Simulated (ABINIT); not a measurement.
Write the native input for ABINIT 10.8.3 (patched build) that does the following.

- Task: band structure
- Functional: PBE
- Potentials or basis: JTH PAW PBE v2.0
- Cutoff: 517 eV
- k mesh: 8 × 8 × 6
- Occupations: fermi-dirac, width 0.05 eV
- Spin: no spin polarisation
- Fine-grid cutoff: 1034.03 eV

HfMoC2:

```
Hf Mo C
1.0
     3.19142    0.00000    0.00000
     0.00000    3.19142    0.00000
     0.00000    0.00000    4.48516
Hf Mo C
1 1 2
Direct
  0.00000 0.00000 0.00000
  0.50000 0.50000 0.50000
  0.50000 0.50000 0.00000
  0.00000 0.00000 0.50000
```

The cell comes from a database or a generator and needn't be the stable form of this composition.

These files were run (other wordings do the same):

run.abi

```
# Datasets: ground state, then fixed potential
ndtset 2

# Pseudopotentials
pp_dirpath "./"
pseudos "Hf.GGA_PBE-JTH.xml, Mo.GGA_PBE-JTH.xml, C.GGA_PBE-JTH.xml"

# Structure
acell 3*1.0
rprim
     6.0309154178     0.0000000000     0.0000000000
     0.0000000000     6.0309154178     0.0000000000
     0.0000000000     0.0000000000     8.4757315840
ntypat 3
znucl 72 42 6
natom 4
typat 1 2 3 3
xred
     0.0000000000     0.0000000000     0.0000000000
     0.5000000000     0.5000000000     0.5000000000
     0.5000000000     0.5000000000     0.0000000000
     0.0000000000     0.0000000000     0.5000000000

# Plane-wave basis
ecut 517.016339 eV
pawecutdg 38.0
pawxcdev 0

# Exchange and correlation
ixc 11

# Bands and occupations
occopt 3
tsmear 0.05 eV

# SCF cycle
nstep 100

# Output
iomode 3
prtwf 0
prteig 0
prtebands 0
enunit 1
prtden1 1

# Dataset 1
kptopt1 1
ngkpt1 8 8 6
nshiftk1 1
shiftk1 0.0 0.0 0.0
nband1 21
tolvrs1 1.0e-9

# Dataset 2: bands along G-X-M-G-Z-R-A-Z
iscf2 -2
getden2 1
nband2 27
nbdbuf2 4
tolwfr2 1.0e-11
kptopt2 -7
ndivsm2 6
prteig2 1
prtvol2 -3
kptbounds2
     0.0000000000     0.0000000000     0.0000000000
     0.0000000000     0.5000000000     0.0000000000
     0.5000000000     0.5000000000     0.0000000000
     0.0000000000     0.0000000000     0.0000000000
     0.0000000000     0.0000000000     0.5000000000
     0.0000000000     0.5000000000     0.5000000000
     0.5000000000     0.5000000000     0.5000000000
     0.0000000000     0.0000000000     0.5000000000
```

Potentials or basis: JTH PAW PBE v2.0.

Command:

```bash
$ abinit run.abi > log 2>&1
```

It gave:

The pressure is -1.2 GPa, the band gap on the k mesh is none (metal or under the smearing width) and the valence electrons inside the program's atomic spheres are Hf 9.75; Mo 11.18; C 2.44, 2.41.

Caveat: spin-orbit coupling is left out, which moves the levels of the heavy elements.

Wall time 90 s on 1 thread of Arm Neoverse V2, with other jobs on the host, peak memory 0.15 GiB.
